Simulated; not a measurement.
**GaCO (doublet): wave-function methods side by side at a displaced geometry (v1), cc-pVDZ**

How much of the correlation energy of GaCO (doublet) does each wave-function method recover here?

Method: cc-pVDZ, core rule «outside noble gas», up to 16 orbitals frozen; program: unnamed code, Gaussian basis.

To be run: UHF; CCSD(T) on ROHF; CCSD(T) on UHF; BCCD(T) on ROHF; CISD as a restricted active space (open shells left free, so some higher excitations enter); CCSDT(Q) on ROHF; CCSDT(Q) on UHF.

35 further runs of the same task are left out: 8 for a known fault of the program, 15 that didn't finish, 12 set aside as unsound or not needed. Runs told in other sessions of the task aren't counted.

### Step 1. The system

The geometry is a PBE0/def2-TZVP stationary point (not a proven minimum) with its atoms shifted at random (size 0.040 Å). No spin-orbit coupling is included. The filled d shell of Ga may be among the frozen orbitals whatever the setting's name suggests.

3 atoms, charge 0, spin multiplicity 2.

Atoms are counted from 1 here; the program's logs count them from 0.

Bond lengths: C1–Ga2 1.967 Å, Ga2–O3 1.693 Å. Angles: C1–Ga2–O3 177.0°.

In the tables R marks a restricted open-shell determinant and U an unrestricted one; energies count from the table's Hartree-Fock row.

### Step 2. UHF

The input, in.yaml:

```yaml
crystal:
  periodic: [false, false, false]
  atoms:
    - {symbol: C, position_ang: [-0.015433, -0.009008, 1.875340]}
    - {symbol: Ga, position_ang: [-0.016266, -0.025151, -0.091813]}
    - {symbol: O, position_ang: [0.031698, 0.034159, -1.783527]}
basis:
  gaussian: {orbitals: cc-pVDZ}
magnetization: {spin_polarized: true, initial_magnetization: 1}
hamiltonian: {xc: hf}
output: {orbitals: {seedname: orbitals}}
```

Command:

```console
$ dft run in.yaml --threads 1 --pin off --events-out ev --progress --plain --max-ram 2393MiB
```

Log, cut to the lines that bear on the results:

```text
Functional definition: HF
  name "HF"
  cite "Fock, Z. Phys. 61, 126 (1930) doi:10.1007/BF01340294"
  parent pbe
[...]
587 factors; integrals over basis functions are off by at most 4.9e-4 eV
[...]
mean field -55395.45408979 eV, -2035.7453894123 hartree, gradient 4.9e-6 eV, S^2 1.811424; 14 other end points of the search recorded, 0 dependent functions left out
reference -55395.45408979 eV, -2035.7453894123 hartree; 23, 22 occupied and 32, 33 virtual orbitals, 587 factors
Total energy: -55395.45408979 eV, -2035.7453894123 hartree
```

Wall time 20 s (1 thread of Arm Neoverse V1, shared host).

From the report: ⟨S²⟩ of the determinant 1.811 (pure doublet: 0.75). The determinant of HF (⟨S²⟩ 1.81) is far from a pure spin state, so its energy mixes those of several spin states; that is harmless only where they are near-degenerate.

### Step 3. CCSD(T) on ROHF

Edit in.yaml of step 2 so:

```diff
@@ -8,4 +8,3 @@
   gaussian: {orbitals: cc-pVDZ}
-magnetization: {spin_polarized: true, initial_magnetization: 1}
-hamiltonian: {xc: hf}
-output: {orbitals: {seedname: orbitals}}
+magnetization: {spin_polarized: false, initial_magnetization: 1}
+correlation: {method: ccsd_t, electrons: outside_noble_gas}
```

Launched as before.

Log, cut to the lines that bear on the results:

```text
Functional definition: HF
  name "HF"
  cite "Fock, Z. Phys. 61, 126 (1930) doi:10.1007/BF01340294"
  parent pbe
[...]
587 factors; integrals over basis functions are off by at most 4.9e-4 eV
[...]
mean field -55394.47731625 eV, -2035.7094936467 hartree, gradient 3.4e-6 eV, S^2 0.750000; 20 other end points of the search recorded, 0 dependent functions left out
[...]
determinant -55394.47731625 eV, -2035.7094936467 hartree, with singles and doubles -55404.27622741 eV, -2036.0695969900 hartree
determinant -55394.47710812 eV, -2035.7094859981 hartree, with singles and doubles -55404.27598369 eV, -2036.0695880334 hartree
determinant -55393.61833919 eV, -2035.6779268221 hartree, with singles and doubles -55403.06377470 eV, -2036.0250401749 hartree
determinant -55393.61724144 eV, -2035.6778864807 hartree, with singles and doubles -55403.06281891 eV, -2036.0250050503 hartree
[...]
determinant -55393.01345546 eV, -2035.6556977552 hartree, with singles and doubles -55404.19546274 eV, -2036.0666289431 hartree
[...]
determinant -55389.93418451 eV, -2035.5425366349 hartree, with singles and doubles -55403.48931645 eV, -2036.0406785457 hartree
determinant -55389.93418451 eV, -2035.5425366349 hartree, with singles and doubles -55403.91228326 eV, -2036.0562222894 hartree
unrestricted determinant -55395.45408979 eV, -2035.7453894123 hartree, S^2 1.8114
16 core orbitals not correlated: weight in the atoms' cores, before any rotation towards them, 0.832 or more for the frozen orbitals, at most 0.159 for the correlated occupied ones
reference -55394.47731625 eV, -2035.7094936467 hartree; 7, 6 occupied and 32, 33 virtual orbitals, 587 factors
second order -9.30924169 eV of doubles, -0.06306537 eV of singles
cycle   1  -9.81578991 eV  change   -3.0e-6 eV  update   4.3e-6
perturbative correction -0.56225726 eV, -0.0206625732 hartree
Total energy: -55404.85536341 eV, -2036.0908798457 hartree
```

Run time: 60 s. Hardware: 1 thread of Arm Neoverse V1, shared host.

From the report: correlation -10.3780 eV; T1 0.058; largest double amplitude 0.06.

### Step 4. CCSD(T) on UHF

Edit in.yaml of step 3 so:

```diff
@@ -8,3 +8,3 @@
   gaussian: {orbitals: cc-pVDZ}
-magnetization: {spin_polarized: false, initial_magnetization: 1}
+magnetization: {spin_polarized: true, initial_magnetization: 1}
 correlation: {method: ccsd_t, electrons: outside_noble_gas}
```

Same command.

Log, cut to the lines that bear on the results:

```text
Functional definition: HF
  name "HF"
  cite "Fock, Z. Phys. 61, 126 (1930) doi:10.1007/BF01340294"
  parent pbe
[...]
587 factors; integrals over basis functions are off by at most 4.9e-4 eV
[...]
mean field -55395.45408979 eV, -2035.7453894123 hartree, gradient 3.3e-6 eV, S^2 1.811424; 41 other end points of the search recorded, 0 dependent functions left out
determinant -55395.45408979 eV, -2035.7453894123 hartree, with singles and doubles -55403.84128139 eV, -2036.0536130185 hartree
determinant -55395.45377076 eV, -2035.7453776883 hartree, with singles and doubles -55403.84096195 eV, -2036.0536012793 hartree
determinant -55395.06342971 eV, -2035.7310329193 hartree, with singles and doubles -55404.08985265 eV, -2036.0627478440 hartree
determinant -55394.92446471 eV, -2035.7259260498 hartree, with singles and doubles -55403.54082662 eV, -2036.0425715094 hartree
[...]
determinant -55395.06342971 eV, -2035.7310329193 hartree, with singles and doubles -55404.28152285 eV, -2036.0697915940 hartree
determinant -55394.57603244 eV, -2035.7131213999 hartree, with singles and doubles -55404.29470204 eV, -2036.0702759201 hartree
determinant -55394.57583813 eV, -2035.7131142593 hartree, with singles and doubles -55404.29445687 eV, -2036.0702669102 hartree
determinant -55394.56249731 eV, -2035.7126239931 hartree, with singles and doubles -55404.29169352 eV, -2036.0701653592 hartree
16 core orbitals not correlated: weight in the atoms' cores, before any rotation towards them, 0.831 or more for the frozen orbitals, at most 0.159 for the correlated occupied ones
reference -55394.57603244 eV, -2035.7131213999 hartree; 7, 6 occupied and 32, 33 virtual orbitals, 587 factors
second order -9.27477084 eV of doubles, -0.00000000 eV of singles
cycle   1  -9.71866642 eV  change    3.2e-6 eV  update   6.7e-6
perturbative correction -0.55921387 eV, -0.0205507307 hartree
Total energy: -55404.85391273 eV, -2036.0908265342 hartree
```

Wall time 88 s (1 thread of Arm Neoverse V1, shared host).

From the report: ⟨S²⟩ of the determinant 0.761 (pure doublet: 0.75); correlation -10.2779 eV; T1 0.056; largest double amplitude 0.06.

### Step 5. BCCD(T) on ROHF

Edit in.yaml of step 4 so:

```diff
@@ -8,3 +8,3 @@
   gaussian: {orbitals: cc-pVDZ}
-magnetization: {spin_polarized: true, initial_magnetization: 1}
-correlation: {method: ccsd_t, electrons: outside_noble_gas}
+magnetization: {spin_polarized: false, initial_magnetization: 1}
+correlation: {method: bccd_t, electrons: outside_noble_gas}
```

The command is unchanged.

Log, cut to the lines that bear on the results:

```text
Functional definition: HF
  name "HF"
  cite "Fock, Z. Phys. 61, 126 (1930) doi:10.1007/BF01340294"
  parent pbe
[...]
587 factors; integrals over basis functions are off by at most 4.9e-4 eV
[...]
mean field -55394.47731625 eV, -2035.7094936467 hartree, gradient 3.4e-6 eV, S^2 0.750000; 20 other end points of the search recorded, 0 dependent functions left out
[...]
determinant -55394.47731625 eV, -2035.7094936467 hartree, with singles and doubles -55404.27622741 eV, -2036.0695969900 hartree
determinant -55394.47710812 eV, -2035.7094859981 hartree, with singles and doubles -55404.27598369 eV, -2036.0695880334 hartree
determinant -55393.61833919 eV, -2035.6779268221 hartree, with singles and doubles -55403.06377470 eV, -2036.0250401749 hartree
determinant -55393.61724144 eV, -2035.6778864807 hartree, with singles and doubles -55403.06281891 eV, -2036.0250050503 hartree
[...]
determinant -55393.01345546 eV, -2035.6556977552 hartree, with singles and doubles -55404.19546274 eV, -2036.0666289431 hartree
[...]
determinant -55389.93418451 eV, -2035.5425366349 hartree, with singles and doubles -55403.48931645 eV, -2036.0406785457 hartree
determinant -55389.93418451 eV, -2035.5425366349 hartree, with singles and doubles -55403.91228326 eV, -2036.0562222894 hartree
unrestricted determinant -55395.45408979 eV, -2035.7453894123 hartree, S^2 1.8114
16 core orbitals not correlated: weight in the atoms' cores, before any rotation towards them, 0.832 or more for the frozen orbitals, at most 0.159 for the correlated occupied ones
reference -55394.47731625 eV, -2035.7094936467 hartree; 7, 6 occupied and 32, 33 virtual orbitals, 587 factors
second order -9.30924169 eV of doubles, -0.06306537 eV of singles
cycle   1  -9.49048190 eV  change    3.3e-1 eV  update   8.5e-2
[...]
cycle  20  -9.67955299 eV  change   -1.7e-7 eV  update   9.8e-6
perturbative correction -0.70125419 eV, -0.0257706163 hartree
Total energy: -55404.85812343 eV, -2036.0909812743 hartree
```

It took 50 s on 1 thread of Arm Neoverse V1, shared host.

From the report: correlation -10.3808 eV; largest double amplitude 0.06.

### Step 6. CISD as a restricted active space (open shells left free, so some higher excitations enter)

Edit in.yaml of step 5 so:

```diff
@@ -9,2 +9,2 @@
 magnetization: {spin_polarized: false, initial_magnetization: 1}
-correlation: {method: bccd_t, electrons: outside_noble_gas}
+correlation: {active_space: {ras: {orbitals: [6, 1, 32], electrons: 13, max_holes: 2, max_particles: 2}, fixed_orbitals: true}}
```

Same command.

Log, cut to the lines that bear on the results:

```text
Functional definition: HF
  name "HF"
  cite "Fock, Z. Phys. 61, 126 (1930) doi:10.1007/BF01340294"
  parent pbe
[...]
587 factors; integrals over basis functions are off by at most 4.9e-4 eV
[...]
mean field -55394.47731625 eV, -2035.7094936467 hartree, gradient 3.4e-6 eV, S^2 0.750000; 16 other end points of the search recorded, 0 dependent functions left out
reference -55394.47731625 eV, -2035.7094936467 hartree; 23, 22 occupied and 32, 33 virtual orbitals, 587 factors
state -55402.90509933 eV, -2036.0192089623 hartree
Total energy: -55402.90509933 eV, -2036.0192089623 hartree
```

Wall time 18 s (1 thread of Arm Neoverse V1, shared host).

From the report: 49,942 determinants.

### Step 7. CCSDT(Q) on ROHF

Edit in.yaml of step 6 so:

```diff
@@ -9,2 +9,2 @@
 magnetization: {spin_polarized: false, initial_magnetization: 1}
-correlation: {active_space: {ras: {orbitals: [6, 1, 32], electrons: 13, max_holes: 2, max_particles: 2}, fixed_orbitals: true}}
+correlation: {method: ccsdt_q, electrons: outside_noble_gas}
```

Same command.

Log, cut to the lines that bear on the results:

```text
Functional definition: HF
  name "HF"
  cite "Fock, Z. Phys. 61, 126 (1930) doi:10.1007/BF01340294"
  parent pbe
[...]
1020 factors; integrals over basis functions are off by at most 1.8e-7 eV
[...]
mean field -55394.47756687 eV, -2035.7095028569 hartree, gradient 2.6e-11 eV, S^2 0.750000; 21 other end points of the search recorded, 0 dependent functions left out
[...]
determinant -55394.47756687 eV, -2035.7095028569 hartree, with singles and doubles -55404.27648001 eV, -2036.0696062729 hartree
determinant -55394.47735869 eV, -2035.7094952065 hartree, with singles and doubles -55404.27623599 eV, -2036.0695973055 hartree
determinant -55393.61855731 eV, -2035.6779348380 hartree, with singles and doubles -55403.06400886 eV, -2036.0250487802 hartree
determinant -55393.61745952 eV, -2035.6778944950 hartree, with singles and doubles -55403.06304891 eV, -2036.0250135024 hartree
[...]
determinant -55393.01368139 eV, -2035.6557060577 hartree, with singles and doubles -55404.19571960 eV, -2036.0666383827 hartree
determinant -55389.93437814 eV, -2035.5425437506 hartree, with singles and doubles -55403.48954849 eV, -2036.0406870730 hartree
determinant -55389.93437814 eV, -2035.5425437506 hartree, with singles and doubles -55403.91253203 eV, -2036.0562314315 hartree
unrestricted determinant -55395.45431616 eV, -2035.7453977312 hartree, S^2 1.8114
16 core orbitals not correlated: weight in the atoms' cores, before any rotation towards them, 0.832 or more for the frozen orbitals, at most 0.159 for the correlated occupied ones
reference -55394.47756687 eV, -2035.7095028569 hartree; 7, 6 occupied and 32, 33 virtual orbitals, 1020 factors
second order -9.30924877 eV of doubles, -0.06306553 eV of singles
cycle   1  -8.87620669 eV  change    5.0e-1 eV  update   2.5e-1
[...]
cycle  30  -10.45859936 eV  change   -1.5e-7 eV  update   6.7e-7
perturbative correction -0.05058795 eV, -0.0018590728 hartree
Total energy: -55404.98675418 eV, -2036.0957083671 hartree
```

It took 3.5 min on 1 thread of Arm Neoverse V1, shared host; peak memory 1.2 GiB.

From the report: correlation -10.5092 eV; T1 0.079; largest double amplitude 0.13.

### Step 8. CCSDT(Q) on UHF

Edit in.yaml of step 7 so:

```diff
@@ -8,3 +8,3 @@
   gaussian: {orbitals: cc-pVDZ}
-magnetization: {spin_polarized: false, initial_magnetization: 1}
+magnetization: {spin_polarized: true, initial_magnetization: 1}
 correlation: {method: ccsdt_q, electrons: outside_noble_gas}
```

Same command.

Log, cut to the lines that bear on the results:

```text
Functional definition: HF
  name "HF"
  cite "Fock, Z. Phys. 61, 126 (1930) doi:10.1007/BF01340294"
  parent pbe
[...]
1020 factors; integrals over basis functions are off by at most 1.8e-7 eV
[...]
mean field -55395.45431616 eV, -2035.7453977312 hartree, gradient 3.2e-6 eV, S^2 1.811427; 41 other end points of the search recorded, 0 dependent functions left out
determinant -55395.45431616 eV, -2035.7453977312 hartree, with singles and doubles -55403.84151847 eV, -2036.0536217314 hartree
determinant -55395.45399709 eV, -2035.7453860059 hartree, with singles and doubles -55403.84119838 eV, -2036.0536099680 hartree
determinant -55395.06366902 eV, -2035.7310417136 hartree, with singles and doubles -55404.09011615 eV, -2036.0627575273 hartree
determinant -55394.92468762 eV, -2035.7259342414 hartree, with singles and doubles -55403.54106041 eV, -2036.0425801013 hartree
[...]
determinant -55394.57628339 eV, -2035.7131306220 hartree, with singles and doubles -55404.29495471 eV, -2036.0702852058 hartree
determinant -55394.57608903 eV, -2035.7131234795 hartree, with singles and doubles -55404.29470925 eV, -2036.0702761852 hartree
determinant -55394.56274692 eV, -2035.7126331662 hartree, with singles and doubles -55404.29194392 eV, -2036.0701745610 hartree
16 core orbitals not correlated: weight in the atoms' cores, before any rotation towards them, 0.831 or more for the frozen orbitals, at most 0.159 for the correlated occupied ones
reference -55394.57628339 eV, -2035.7131306220 hartree; 7, 6 occupied and 32, 33 virtual orbitals, 1020 factors
second order -9.27477632 eV of doubles, -0.00000000 eV of singles
cycle   1  -8.77267286 eV  change    5.0e-1 eV  update   2.5e-1
[...]
cycle  15  -10.35906561 eV  change   -3.2e-7 eV  update   6.0e-7
perturbative correction -0.21131373 eV, -0.0077656364 hartree
Total energy: -55405.14666272 eV, -2036.1015848979 hartree
```

Run time: 4.2 min. Hardware: 1 thread of Arm Neoverse V1, shared host; peak memory 0.86 GiB.

From the report: ⟨S²⟩ of the determinant 0.761 (pure doublet: 0.75); correlation -10.5704 eV; T1 0.077; largest double amplitude 0.13.

### Step 9. Misses and costs

No level here is safe as a reference; RCCSDT(Q) serves as a yardstick only. Rows without a time are mean-field rows or come out of runs for another level: lower rungs of the coupled-cluster runs, or the Hartree-Fock search.

Differences are taken before rounding.

```csv
method,energy from the lowest ROHF (kcal/mol),from RCCSDT(Q) (kcal/mol),time
ROHF,0.00,+242.35,
RMP2,-216.13,+26.22,
UMP2,-216.16,+26.20,
RCCSD,-226.36,+16.00,
UCCSD,-226.39,+15.96,
RCCSD(T),-239.32,+3.03,60 s
UCCSD(T),-239.29,+3.06,88 s
BCCD(T),-239.39,+2.97,50 s
RCCSDT,-241.19,+1.17,
UCCSDT,-241.17,+1.19,
RCCSDT(Q),-242.35,0,3.5 min
UCCSDT(Q),-246.04,-3.69,4.2 min
```

Among the levels timed on like hardware and quicker than the yardstick, those that no quicker one beats, quickest first: BCCD(T) (50 s, +2.97 kcal/mol).

Not comparable, so not listed: CISD as a restricted active space (open shells left free, so some higher excitations enter) (they don't share determinant, frozen orbitals or solution with the rows shown, or repeat one).

Left out of the table: UHF (another determinant or state than the rows shown).

### Step 10. Results

| quantity | value |
| --- | --- |
| RCCSDT(Q) from the ROHF energy | -10.5094 eV |
| RMP2 from RCCSDT(Q) | +26.22 kcal/mol |
| UMP2 from RCCSDT(Q) | +26.20 kcal/mol |
| RCCSD from RCCSDT(Q) | +16.00 kcal/mol |
| RCCSD(T) from RCCSDT(Q) | +3.03 kcal/mol |
| UCCSD(T) from RCCSDT(Q) | +3.06 kcal/mol |
| UCCSDT(Q) from RCCSDT(Q) | -3.69 kcal/mol |
| T1 diagnostic | 0.058 |

**Reading.** RCCSD(T) lands +3.03 kcal/mol from the yardstick (1.3 % of the correlation energy). Coupled cluster took another determinant than the lowest Hartree-Fock one. Warnings: spin contamination; coupled cluster took another determinant than the lowest; large T1 diagnostic.
